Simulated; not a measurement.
**C: random displacements**

The task, for C: compute energies and forces of randomly disturbed cells.

Program: an electronic-structure code. Level of theory: DFT LDA, scalar-relativistic, plane waves, PAW. These are calculated values, not measurements.

2 further runs of the same task are left out: 2 set aside as unsound or not needed. Runs told in other sessions of the task aren't counted.

## 1. The starting structure

The structure is hexagonal, space group P6/mmm (No. 191). Conventional cell: a = 4.775 Å, b = 4.775 Å, c = 4.132 Å, α = 90.00°, β = 90.00°, γ = 120.00°. Around C (site symmetry 3m) lie 4 C at 1.52 Å. C (site symmetry 2mm) is surrounded by 3 C at 1.33 to 1.52 Å.

As a file:

```cif
data_structure
_symmetry_space_group_name_H-M 'P 1'
_symmetry_Int_Tables_number 1
_cell_length_a 4.7750
_cell_length_b 4.7750
_cell_length_c 4.1320
_cell_angle_alpha 90.000
_cell_angle_beta 90.000
_cell_angle_gamma 120.000
_cell_volume 81.59
loop_
_atom_site_label
_atom_site_type_symbol
_atom_site_fract_x
_atom_site_fract_y
_atom_site_fract_z
_atom_site_occupancy
C1 C 0.66667 0.33333 0.18346 1
C2 C 0.33333 0.66667 0.18346 1
C3 C 0.66667 0.33333 0.81654 1
C4 C 0.33333 0.66667 0.81654 1
C5 C 0.50000 0.50000 0.33953 1
C6 C 0.00000 0.50000 0.33953 1
C7 C 0.50000 0.00000 0.33953 1
C8 C 0.50000 0.50000 0.66047 1
C9 C 0.50000 0.00000 0.66047 1
C10 C 0.00000 0.50000 0.66047 1
```

This cell was relaxed beforehand with the same method: volume 8.16 Å³/atom, gap on the mesh none (metal).

## 2. The reference cell

Reference values: F = -2424.6136 eV; pressure -0.01 GPa; largest force 0.009 eV/Å; gap on the mesh none (metal). It was computed beforehand with the settings of the runs below.

## 3. The scan: random displacements

All atoms are moved at random with no net shift, in some cells together with a random strain.

## 4. At rms move = 0.357 Å

File input.yaml:

```yaml
crystal:
  lattice:
    - [4.7749561441, 0.0, 0.0]
    - [-2.3874780721, 4.1352333227, 0.0]
    - [0.0, 0.0, 4.1319840994]
  atoms:
    - { symbol: C, position: [0.6211194516, 0.2909863791, 0.1849411286] }
    - { symbol: C, position: [0.3458269601, 0.6787332475, 0.1914129591] }
    - { symbol: C, position: [0.6860517434, 0.2557041089, 0.811881487] }
    - { symbol: C, position: [0.3519572421, 0.6408037505, 0.9007732184] }
    - { symbol: C, position: [0.4408089432, 0.5409434411, 0.2534299234] }
    - { symbol: C, position: [0.0993747597, 0.5668915243, 0.2816307965] }
    - { symbol: C, position: [0.4727523819, 0.0291930293, 0.3932954457] }
    - { symbol: C, position: [0.5280673272, 0.4663069173, 0.6466719926] }
    - { symbol: C, position: [0.5045592476, 0.013357913, 0.6158801013] }
    - { symbol: C, position: [-0.0505180569, 0.5170796891, 0.7200829474] }
basis:
  ecutwfc: 420
kpoints:
  mp_grid: { grid: [12, 12, 10] }
hamiltonian:
  xc: lda
scf:
  occupations: { method: gaussian, width: 0.15 }
output:
  forces: true
  stress: true
  eigenvalues: true
```

The run is started by

```
> dft run input.yaml --threads 2 --pin off --max-ram 5120MiB --backend cpu --events-out ev --progress --plain --runs-dir out
```

Standard output, shortened:

```text
Warning: RAYON_NUM_THREADS=2 ignored (pool sized by the plan → 2); use --threads N
[...]
Pseudopotentials: kind: paw
Pseudopotential: C, paw, valence charge 4, recommended cutoff 420 eV (normal), C.paw
Functional definition: SPW92
[...]
Crystal: 10 atoms, lattice volume = 81.588 Å³
Basis set: ecut = 420 eV, 1579 PW (Γ)
Bands: 30, of which v1, the nominal top of the filled ones, is band 20 counted from 1 (19 counted from 0)
Symmetry: 1 space group operations
Space group: P1 (ITA 1), of the structure as read, at distance tolerance 4.3e-5 Å
k-points: 724 of 1440 (time reversal used)
[...]
SCF iter   1: F=—  HF=-2385.226962 eV  |F-HF|=—  |Δ(HF+E_count)|=         —  Δρ=3.88e-2  dr2=1.43e0  ethr=1.77e-3  ⟨swp⟩=6.0  Hψ=104573  notcnv=0
[...]
SCF iter   8: F=-2384.843919 eV  HF=-2384.843919 eV  |F-HF|=1.05e-8  |Δ(HF+E_count)|=   6.45e-9  Δρ=4.93e-6  dr2=2.18e-8  ethr=2.50e-10  ⟨swp⟩=11.0  Hψ=99162  notcnv=0
[...]
SCF converged after 8 iterations
Free energy (F): -2384.843919 eV
[...]
E sigma→0 (E₀):  -2384.834592 eV
Entropy (-TS):   -0.018653 eV (-1.865 meV/atom)
Fermi energy:    8.130872 eV
[...]
--- Forces (eV/Å), atoms counted from 1 ---
  atom   1  C      0.08931627     2.51390106    -5.64083278
  atom   2  C    -15.93298004    43.60339749   -13.73298641
  atom   3  C     -5.74259637     1.34127296     6.54891605
  atom   4  C      0.48843724    -1.79658280   -21.78926037
  atom   5  C     48.01115921   -35.91726025    20.83823134
  atom   6  C    -32.32015529   -17.84764813    17.23396236
  atom   7  C    -11.09848770     4.91644011   -64.21149157
  atom   8  C     -3.79677553     4.95104901     2.57851340
[...]
--- Stress (GPa, compression-positive) ---
       77.742204     -11.861163      24.395498
      -11.861163      88.429191     -13.036012
       24.395499     -13.036015     172.467607
  P = ⅓ Tr σ = 112.8797 GPa (1128.797 kbar)
--- Band table (eV; the first three rows and the last of 724) ---
[...]
```

Wall time 58 s (2 threads of Oxide Virtual Turin-like (Zen 5), shared host); peak memory 1.5 GiB.

## 5. rms move = 0.094 Å

File input.yaml:

```yaml
crystal:
  lattice:
    - [4.7539899938, -0.0642334686, -0.1279883227]
    - [-2.4326228126, 4.0929912304, 0.0166050606]
    - [-0.1107540464, -0.0473518652, 4.1665022068]
  atoms:
    - { symbol: C, position: [0.6886482051, 0.3362264069, 0.1723828934] }
    - { symbol: C, position: [0.3008100793, 0.6370749488, 0.195505921] }
    - { symbol: C, position: [0.6728921321, 0.3398622439, 0.8434098559] }
    - { symbol: C, position: [0.3460081072, 0.6768032453, 0.8212260116] }
    - { symbol: C, position: [0.5089198163, 0.5047292706, 0.3416623314] }
    - { symbol: C, position: [-0.0164737501, 0.498432052, 0.3422332129] }
    - { symbol: C, position: [0.4896247716, -0.013722793, 0.3451521701] }
    - { symbol: C, position: [0.498964996, 0.5052449331, 0.6421687109] }
    - { symbol: C, position: [0.4923725157, -0.0061712972, 0.6538892054] }
    - { symbol: C, position: [0.0182331269, 0.5215209896, 0.6423696875] }
basis:
  ecutwfc: 420
kpoints:
  mp_grid: { grid: [12, 12, 10] }
hamiltonian:
  xc: lda
scf:
  occupations: { method: gaussian, width: 0.15 }
output:
  forces: true
  stress: true
  eigenvalues: true
```

The run is started by

```
> dft run input.yaml --threads 2 --pin off --max-ram 5120MiB --backend cpu --events-out ev --progress --plain --runs-dir out
```

Standard output, shortened:

```text
Warning: RAYON_NUM_THREADS=2 ignored (pool sized by the plan → 2); use --threads N
[...]
[... 3 set-up lines as earlier in the session ...]
[...]
Crystal: 10 atoms, lattice volume = 80.352 Å³
Basis set: ecut = 420 eV, 1559 PW (Γ)
Bands: 30, of which v1, the nominal top of the filled ones, is band 20 counted from 1 (19 counted from 0)
[... 2 set-up lines as earlier in the session ...]
k-points: 724 of 1440 (time reversal used)
[...]
SCF iter   1: F=—  HF=-2422.073271 eV  |F-HF|=—  |Δ(HF+E_count)|=         —  Δρ=2.22e-2  dr2=4.54e-1  ethr=1.77e-3  ⟨swp⟩=6.1  Hψ=104290  notcnv=0  defer=135
[...]
SCF iter  10: F=-2421.926933 eV  HF=-2421.926933 eV  |F-HF|=1.06e-8  |Δ(HF+E_count)|=   2.59e-8  Δρ=3.47e-6  dr2=1.85e-8  ethr=2.50e-10  ⟨swp⟩=10.1  Hψ=86522  notcnv=0
[...]
SCF converged after 10 iterations
Free energy (F): -2421.926933 eV
[...]
E sigma→0 (E₀):  -2421.924586 eV
Entropy (-TS):   -0.004695 eV (-0.469 meV/atom)
Fermi energy:    8.429733 eV
[...]
--- Forces (eV/Å), atoms counted from 1 ---
  atom   1  C     -5.91879751    -2.64772365     4.36589015
  atom   2  C      2.95225941     3.32266012    -2.56146816
  atom   3  C      0.16874084    -0.03985632    -9.38179381
  atom   4  C     -0.62366811    -1.83414390    -1.24242564
  atom   5  C     -0.90874570    -0.92852715    -4.07429686
  atom   6  C      3.81734136     1.05074086    -2.71220144
  atom   7  C      0.16121355     0.87674573    -2.65022924
  atom   8  C      1.77223777    -0.66702879     7.20674417
[...]
--- Stress (GPa, compression-positive) ---
       10.342340      10.845645      16.409417
       10.845645       8.366081       5.407904
       16.409417       5.407904      24.238213
  P = ⅓ Tr σ = 14.3155 GPa (143.155 kbar)
--- Band table (eV; the first three rows and the last of 724) ---
[...]
```

It took 78 s on 2 threads of Oxide Virtual Turin-like (Zen 5), shared host; peak memory 1.5 GiB.

## 6. Point rms move = 0.243 Å

File input.yaml:

```yaml
crystal:
  lattice:
    - [4.8640442725, 0.1341894058, -0.0169581792]
    - [-2.315810702, 4.0213941571, 0.1846240437]
    - [-0.0146746744, 0.1760065497, 3.7164991866]
  atoms:
    - { symbol: C, position: [0.6608930766, 0.3046555657, 0.1843046573] }
    - { symbol: C, position: [0.3232879104, 0.6761543277, 0.2107289338] }
    - { symbol: C, position: [0.6542446618, 0.3336243758, 0.8689762577] }
    - { symbol: C, position: [0.3993780882, 0.7071610202, 0.8448353642] }
    - { symbol: C, position: [0.4836229374, 0.5147310377, 0.2965463658] }
    - { symbol: C, position: [0.0121634756, 0.498123658, 0.3512589089] }
    - { symbol: C, position: [0.4638258781, -0.0025663559, 0.2526451098] }
    - { symbol: C, position: [0.4959587743, 0.5304497009, 0.6193012381] }
    - { symbol: C, position: [0.5021507552, -0.0129853174, 0.6429202696] }
    - { symbol: C, position: [0.0044744424, 0.4506519871, 0.7284828949] }
basis:
  ecutwfc: 420
kpoints:
  mp_grid: { grid: [12, 12, 10] }
hamiltonian:
  xc: lda
scf:
  occupations: { method: gaussian, width: 0.15 }
output:
  forces: true
  stress: true
  eigenvalues: true
```

The run is started by

```
> dft run input.yaml --threads 2 --pin off --max-ram 5120MiB --backend cpu --events-out ev --progress --plain --runs-dir out
```

Standard output, shortened:

```text
[...]
SCF converged after 8 iterations
Free energy (F): -2409.573767 eV
[...]
E sigma→0 (E₀):  -2409.566358 eV
Entropy (-TS):   -0.014816 eV (-1.482 meV/atom)
Fermi energy:    8.893392 eV
[...]
--- Forces (eV/Å), atoms counted from 1 ---
  atom   1  C      0.16617853     7.99889247    14.37945693
  atom   2  C     -2.27976473    -0.48329937    -7.38691129
  atom   3  C      1.64897894     1.90883669   -26.60798753
  atom   4  C     -3.93620825    -5.71590046    -5.58489426
  atom   5  C      6.17756273    -3.29085213     0.58081771
  atom   6  C     -3.05526298    -3.98051665     4.36515663
  atom   7  C     -0.02705728    -1.05293121    14.87525181
  atom   8  C      6.42142951    -2.26048789    12.45573688
[...]
--- Stress (GPa, compression-positive) ---
       10.438809     -14.236171      -1.164660
      -14.236170      56.621644     -26.592707
       -1.164660     -26.592707     140.665834
  P = ⅓ Tr σ = 69.2421 GPa (692.421 kbar)
--- Band table (eV; the first three rows and the last of 724) ---
[...]
```

Run time: 49 s. Hardware: 2 threads of Oxide Virtual Turin-like (Zen 5), shared host; peak memory 1.4 GiB.

## 7. Point rms move = 0.052 Å

File input.yaml:

```yaml
crystal:
  lattice:
    - [4.938086488, -0.0037356259, -0.0590032603]
    - [-2.472278391, 4.1221364825, 0.0850227839]
    - [-0.0510581723, 0.0554775285, 4.2394622242]
  atoms:
    - { symbol: C, position: [0.6721947525, 0.3360476778, 0.1832079064] }
    - { symbol: C, position: [0.3339163811, 0.6742221987, 0.1916824551] }
    - { symbol: C, position: [0.6616289355, 0.3322946201, 0.8186844232] }
    - { symbol: C, position: [0.3405084373, 0.668135644, 0.8152393511] }
    - { symbol: C, position: [0.4996546111, 0.5031282188, 0.3360979667] }
    - { symbol: C, position: [5.45528e-05, 0.5139638936, 0.3401943398] }
    - { symbol: C, position: [0.5199235112, 0.0025511485, 0.3424632429] }
    - { symbol: C, position: [0.4852963398, 0.4827713957, 0.6588693474] }
    - { symbol: C, position: [0.4890421353, -0.0125116639, 0.6552823573] }
    - { symbol: C, position: [-0.0022196567, 0.4993968666, 0.6582786101] }
basis:
  ecutwfc: 420
kpoints:
  mp_grid: { grid: [12, 12, 10] }
hamiltonian:
  xc: lda
scf:
  occupations: { method: gaussian, width: 0.15 }
output:
  forces: true
  stress: true
  eigenvalues: true
```

The run is started by

```
> dft run input.yaml --threads 2 --pin off --max-ram 5120MiB --backend cpu --events-out ev --progress --plain --runs-dir out
```

Standard output, shortened:

```text
[...]
SCF converged after 10 iterations
Free energy (F): -2423.909928 eV
[...]
E sigma→0 (E₀):  -2423.904912 eV
Entropy (-TS):   -0.010032 eV (-1.003 meV/atom)
Fermi energy:    7.559731 eV
[...]
--- Forces (eV/Å), atoms counted from 1 ---
  atom   1  C     -0.69254362     0.58147891     0.14929843
  atom   2  C      0.66215332    -0.62610292    -1.60427498
  atom   3  C      0.66151516    -0.43174766    -0.84008038
  atom   4  C     -1.13561371    -1.65104543     0.48146225
  atom   5  C     -0.12892006    -1.10845079     1.87640288
  atom   6  C      0.46690924    -0.21615861     0.67244125
  atom   7  C     -1.26459922     0.01258400     0.07435714
  atom   8  C      0.47133317     0.92919765    -0.98717185
[...]
--- Stress (GPa, compression-positive) ---
      -16.919246      -0.186236       6.390727
       -0.186236      -1.584319      -5.986161
        6.390727      -5.986161     -25.280355
  P = ⅓ Tr σ = -14.5946 GPa (-145.946 kbar)
--- Band table (eV; the first three rows and the last of 724) ---
[...]
```

It took 82 s on 2 threads of Oxide Virtual Turin-like (Zen 5), shared host; peak memory 1.6 GiB.

(Part 1 of 2 ends here.)
